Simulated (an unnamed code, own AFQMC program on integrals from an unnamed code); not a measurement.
# SiGeC (singlet): quantum Monte Carlo beside coupled cluster, cc-pVDZ

Aim: compute SiGeC (singlet) with auxiliary-field quantum Monte Carlo on the same integrals as coupled cluster, and set the energies side by side.

The runs use the unnamed code, Gaussian basis, and an in-house AFQMC program on its integrals; all values are calculated; cc-pVDZ, frozen cores.

Plan: PBE (unrestricted); r2SCAN (unrestricted); PBE0 (unrestricted); B3LYP (unrestricted); wB97M-V (unrestricted); B2PLYP (unrestricted); CCSD(T) on RHF; CCSDT(Q) on RHF; Phaseless AFQMC, CISD trial on RHF; Phaseless AFQMC, single-determinant trial on RHF; Free-projection AFQMC, CISD trial on RHF; UHF.

1 further run of the same task is left out (it didn't finish).

### 1 The geometry

The geometry is a PBE0/def2-TZVP stationary point (not a proven minimum). No spin-orbit coupling is included. The filled d shell of Ge may be among the frozen orbitals whatever the setting's name suggests; the logs give the count.

3 atoms, charge 0, spin multiplicity 1.

Atoms are counted from 1 here; the program's logs count them from 0.

Bond lengths: C1–Ge2 1.768 Å, C1–Si3 1.685 Å. Angles: Ge2–C1–Si3 180.0°.

### 2 PBE (unrestricted)

Input file in.yaml:

```yaml
crystal:
  periodic: [false, false, false]
  atoms:
    - {symbol: C, position_ang: [0.000000, 0.000000, 0.027600]}
    - {symbol: Ge, position_ang: [0.000000, 0.000000, -1.740100]}
    - {symbol: Si, position_ang: [0.000000, 0.000000, 1.712500]}
basis:
  gaussian: {orbitals: cc-pVDZ}
magnetization: {spin_polarized: true, initial_magnetization: 0}
hamiltonian: {xc: {name: PBE}}
output: {orbitals: {seedname: orbitals}}
```

The run is started by

```sh
$ dft run in.yaml --threads 1 --pin off --events-out ev --progress --plain --max-ram 1382MiB
```

The program printed:

```text
Functional definition: PBE
  name "PBE"
  cite "Perdew, Burke & Ernzerhof, Phys. Rev. Lett. 77, 3865 (1996) doi:10.1103/PhysRevLett.77.3865"
  parent pbe
  parameter kappa = 0.804
  parameter beta = 0.06672455060314922
  exchange = pbe_x(kappa = kappa, mu = beta*pi^2/3)
  correlation = pbe_c(beta = beta)
647 factors; integrals over basis functions are off by at most 9.3e-4 eV
mean field evaluation 1: about -65397.7928 eV, gradient 5.7e1 eV
mean field evaluation 2: about -65300.6136 eV, gradient 9.3e1 eV
mean field evaluation 4: about -65401.0356 eV, gradient 3.9e1 eV
mean field evaluation 8: about -65415.3087 eV, gradient 9.8e-2 eV
mean field evaluation 16: about -65415.3088 eV, gradient 2.6e-5 eV
mean field -65415.30879005 eV, -2403.9682579455 hartree, gradient 2.6e-5 eV, S^2 0.000000; 0 other end points of the search recorded, 0 dependent functions left out
reference -65415.30881668 eV, -2403.9682589242 hartree; 26, 26 occupied and 33, 33 virtual orbitals, 647 factors
Total energy: -65415.30881668 eV, -2403.9682589242 hartree
```

It took 1.7 s on 1 thread of Intel Xeon at 2.60GHz (Ice Lake), shared host.

From the report: ⟨S²⟩ of the determinant 0.000 (pure singlet: 0.00).

### 3 r2SCAN (unrestricted)

Changes to in.yaml since step 2:

```diff
@@ -9,3 +9,2 @@
 magnetization: {spin_polarized: true, initial_magnetization: 0}
-hamiltonian: {xc: {name: PBE}}
-output: {orbitals: {seedname: orbitals}}
+hamiltonian: {xc: {name: r2SCAN}}
```

Same command.

The program printed:

```text
Functional definition: r2SCAN
  name "r2SCAN"
  cite "Furness, Kaplan, Ning, Perdew & Sun, J. Phys. Chem. Lett. 11, 8208 (2020) doi:10.1021/acs.jpclett.0c02405"
  cite "Furness, Kaplan, Ning, Perdew & Sun, J. Phys. Chem. Lett. 11, 9248 (2020) doi:10.1021/acs.jpclett.0c03077"
  parent r2scan
  parameter k0 = 0.174
  parameter k1 = 0.065
  parameter a1 = 4.9479
  exchange = r2scan_x(k0 = k0, k1 = k1, a1 = a1)
  correlation = r2scan_c
647 factors; integrals over basis functions are off by at most 9.3e-4 eV
mean field evaluation 1: about -65413.1672 eV, gradient 5.1e1 eV
mean field evaluation 2: about -65331.6751 eV, gradient 8.7e1 eV
mean field evaluation 4: about -65416.1139 eV, gradient 3.5e1 eV
mean field evaluation 8: about -65427.2599 eV, gradient 2.2e-1 eV
mean field evaluation 16: about -65426.0829 eV, gradient 6.7e0 eV
mean field -65427.26023309 eV, -2404.4074653763 hartree, gradient 1.5e-5 eV, S^2 0.000000; 1 other end points of the search recorded, 0 dependent functions left out
reference -65427.26024267 eV, -2404.4074657284 hartree; 26, 26 occupied and 33, 33 virtual orbitals, 647 factors
Total energy: -65427.26024267 eV, -2404.4074657284 hartree
```

It took 3.7 s on 1 thread of Intel Xeon at 2.60GHz (Ice Lake), shared host.

From the report: ⟨S²⟩ of the determinant 0.000 (pure singlet: 0.00).

### 4 PBE0 (unrestricted)

Changes to in.yaml since step 3:

```diff
@@ -9,2 +9,3 @@
 magnetization: {spin_polarized: true, initial_magnetization: 0}
-hamiltonian: {xc: {name: r2SCAN}}
+hamiltonian: {xc: {name: PBE0}}
+output: {orbitals: {seedname: orbitals}}
```

Launched as before.

The program printed:

```text
Functional definition: PBE0
  name "PBE0"
  cite "Adamo & Barone, J. Chem. Phys. 110, 6158 (1999) doi:10.1063/1.478522"
  cite "Perdew, Burke & Ernzerhof, Phys. Rev. Lett. 77, 3865 (1996) doi:10.1103/PhysRevLett.77.3865"
  parent pbe
  parameter a = 0.25
  parameter kappa = 0.804
  parameter beta = 0.06672455060314922
  exchange = (1 - a)*pbe_x(kappa = kappa, mu = beta*pi^2/3) + a*exact_x
  correlation = pbe_c(beta = beta)
647 factors; integrals over basis functions are off by at most 9.3e-4 eV
mean field evaluation 1: about -65405.6024 eV, gradient 4.7e1 eV
mean field evaluation 2: about -65361.8171 eV, gradient 7.9e1 eV
mean field evaluation 4: about -65415.4399 eV, gradient 1.4e1 eV
mean field evaluation 8: about -65417.2269 eV, gradient 6.2e-2 eV
mean field evaluation 16: about -65417.2269 eV, gradient 1.1e-5 eV
mean field -65417.22694113 eV, -2404.0387486976 hartree, gradient 1.0e-5 eV, S^2 0.000000; 1 other end points of the search recorded, 0 dependent functions left out
reference -65417.22696116 eV, -2404.0387494336 hartree; 26, 26 occupied and 33, 33 virtual orbitals, 647 factors
Total energy: -65417.22696116 eV, -2404.0387494336 hartree
```

Wall time 2.4 s (1 thread of Intel Xeon at 2.60GHz (Ice Lake), shared host).

From the report: ⟨S²⟩ of the determinant 0.000 (pure singlet: 0.00).

### 5 B3LYP (unrestricted)

Changes to in.yaml since step 4:

```diff
@@ -9,3 +9,2 @@
 magnetization: {spin_polarized: true, initial_magnetization: 0}
-hamiltonian: {xc: {name: PBE0}}
-output: {orbitals: {seedname: orbitals}}
+hamiltonian: {xc: {name: B3LYP}}
```

The command is unchanged.

The program printed, shortened:

```text
Functional definition: B3LYP
  name "B3LYP"
  cite "Stephens, Devlin, Chabalowski & Frisch, J. Phys. Chem. 98, 11623 (1994) doi:10.1021/j100096a001"
  cite "Becke, Phys. Rev. A 38, 3098 (1988) doi:10.1103/PhysRevA.38.3098"
  cite "Lee, Yang & Parr, Phys. Rev. B 37, 785 (1988) doi:10.1103/PhysRevB.37.785"
  cite "Vosko, Wilk & Nusair, Can. J. Phys. 58, 1200 (1980) doi:10.1139/p80-159"
[...]
647 factors; integrals over basis functions are off by at most 9.3e-4 eV
[...]
mean field -65430.87315883 eV, -2404.5402379482 hartree, gradient 2.2e-5 eV, S^2 0.000000; 0 other end points of the search recorded, 0 dependent functions left out
reference -65430.87334847 eV, -2404.5402449175 hartree; 26, 26 occupied and 33, 33 virtual orbitals, 647 factors
Total energy: -65430.87334847 eV, -2404.5402449175 hartree
```

Wall time 2.2 s (1 thread of Intel Xeon at 2.60GHz (Ice Lake), shared host).

From the report: ⟨S²⟩ of the determinant 0.000 (pure singlet: 0.00).

### 6 wB97M-V (unrestricted)

Changes to in.yaml since step 5:

```diff
@@ -9,2 +9,3 @@
 magnetization: {spin_polarized: true, initial_magnetization: 0}
-hamiltonian: {xc: {name: B3LYP}}
+hamiltonian: {xc: {name: wB97M-V}}
+output: {orbitals: {seedname: orbitals}}
```

The command is unchanged.

The program printed, shortened:

```text
Functional definition: wB97M-V
  name "wB97M-V"
  cite "Mardirossian & Head-Gordon, J. Chem. Phys. 144, 214110 (2016) doi:10.1063/1.4952647"
  cite "Becke, J. Chem. Phys. 107, 8554 (1997) doi:10.1063/1.475007"
  cite "Vydrov & Van Voorhis, J. Chem. Phys. 133, 244103 (2010) doi:10.1063/1.3521275"
  # Of w^i u^j: cxij and so on, Table III.
[...]
  gx(w, u) = 1 - cx + cx01*u + cx10*w
  gss(w, u) = css00 + css04*u^4 + css10*w + css20*w^2 + css43*w^4*u^3
  gos(w, u) = cos00 + cos10*w + (cos20 + cos21*u)*w^2 + (cos60 + cos61*u)*w^6
[...]
      + integral(e_c_pw_mod_opposite_spin*gos(b97_w_opposite, b97_u_opposite)) + vv10(b, c)
647 factors; integrals over basis functions are off by at most 9.3e-4 eV
182 factors; integrals over basis functions are off by at most 1.5e-5 eV
[...]
mean field -65425.30451512 eV, -2404.3355940665 hartree, gradient 1.6e-5 eV, S^2 0.000000; 2 other end points of the search recorded, 0 dependent functions left out
reference -65425.30454791 eV, -2404.3355952716 hartree; 26, 26 occupied and 33, 33 virtual orbitals, 647 factors
Total energy: -65425.30454791 eV, -2404.3355952716 hartree
```

It took 9 s on 1 thread of Intel Xeon at 2.60GHz (Ice Lake), shared host; peak memory 0.28 GiB.

From the report: ⟨S²⟩ of the determinant 0.000 (pure singlet: 0.00).

### 7 B2PLYP (unrestricted)

Changes to in.yaml since step 6:

```diff
@@ -9,3 +9,3 @@
 magnetization: {spin_polarized: true, initial_magnetization: 0}
-hamiltonian: {xc: {name: wB97M-V}}
-output: {orbitals: {seedname: orbitals}}
+hamiltonian: {xc: {name: B2PLYP}}
+correlation: {electrons: outside_noble_gas}
```

The command is unchanged.

The program printed, shortened:

```text
Functional definition: B2PLYP
  name "B2PLYP"
  cite "Grimme, J. Chem. Phys. 124, 034108 (2006) doi:10.1063/1.2148954"
  cite "Becke, Phys. Rev. A 38, 3098 (1988) doi:10.1103/PhysRevA.38.3098"
  cite "Lee, Yang & Parr, Phys. Rev. B 37, 785 (1988) doi:10.1103/PhysRevB.37.785"
[...]
647 factors; integrals over basis functions are off by at most 9.3e-4 eV
[...]
mean field -65410.74991470 eV, -2403.8007223665 hartree, gradient 1.5e-6 eV, S^2 0.000000; 4 other end points of the search recorded, 0 dependent functions left out
20 core orbitals not correlated: weight in the atoms' cores, before any rotation towards them, 0.998 or more for the frozen orbitals, at most 0.001 for the correlated occupied ones
reference -65410.75003525 eV, -2403.8007267965 hartree; 6, 6 occupied and 33, 33 virtual orbitals, 647 factors
second order -10.02597538 eV of doubles, -0.00000000 eV of singles
Total energy: -65413.45704860 eV, -2403.9002077023 hartree
```

It took 6.5 s on 1 thread of Intel Xeon at 2.60GHz (Ice Lake), shared host.

From the report: ⟨S²⟩ of the determinant 0.000 (pure singlet: 0.00).

### 8 CCSD(T) on RHF

Changes to in.yaml since step 7:

```diff
@@ -8,4 +8,3 @@
   gaussian: {orbitals: cc-pVDZ}
-magnetization: {spin_polarized: true, initial_magnetization: 0}
-hamiltonian: {xc: {name: B2PLYP}}
-correlation: {electrons: outside_noble_gas}
+magnetization: {spin_polarized: false}
+correlation: {method: ccsd_t, electrons: outside_noble_gas, hamiltonian_folder: ham}
```

Launched as before.

The program printed, shortened:

```text
Functional definition: HF
  name "HF"
  cite "Fock, Z. Phys. 61, 126 (1930) doi:10.1007/BF01340294"
  parent pbe
[...]
647 factors; integrals over basis functions are off by at most 9.3e-4 eV
[...]
mean field -65362.74351661 eV, -2402.0365197765 hartree, gradient 2.6e-6 eV, S^2 0.000000; 0 other end points of the search recorded, 0 dependent functions left out
20 core orbitals not correlated: weight in the atoms' cores, before any rotation towards them, 0.999 or more for the frozen orbitals, at most 0.001 for the correlated occupied ones
reference -65362.74351661 eV, -2402.0365197765 hartree; 6, 6 occupied and 33, 33 virtual orbitals, 647 factors
second order -7.57021183 eV of doubles, -0.00000000 eV of singles
cycle   1  -7.61385475 eV  change   -4.4e-2 eV  update   1.2e-1
[...]
cycle  10  -8.07138929 eV  change    1.1e-5 eV  update   7.3e-6
perturbative correction -0.55138691 eV, -0.0202630953 hartree
Total energy: -65371.36629281 eV, -2402.3534009571 hartree
```

Run time: 1.3 s. Hardware: 1 thread of Intel Xeon at 2.60GHz (Ice Lake), shared host.

From the report: correlation -8.6228 eV; T1 0.020; largest double amplitude 0.07.

This run also writes the integrals to the folder ham.

(Continued in part 2 of 2.)
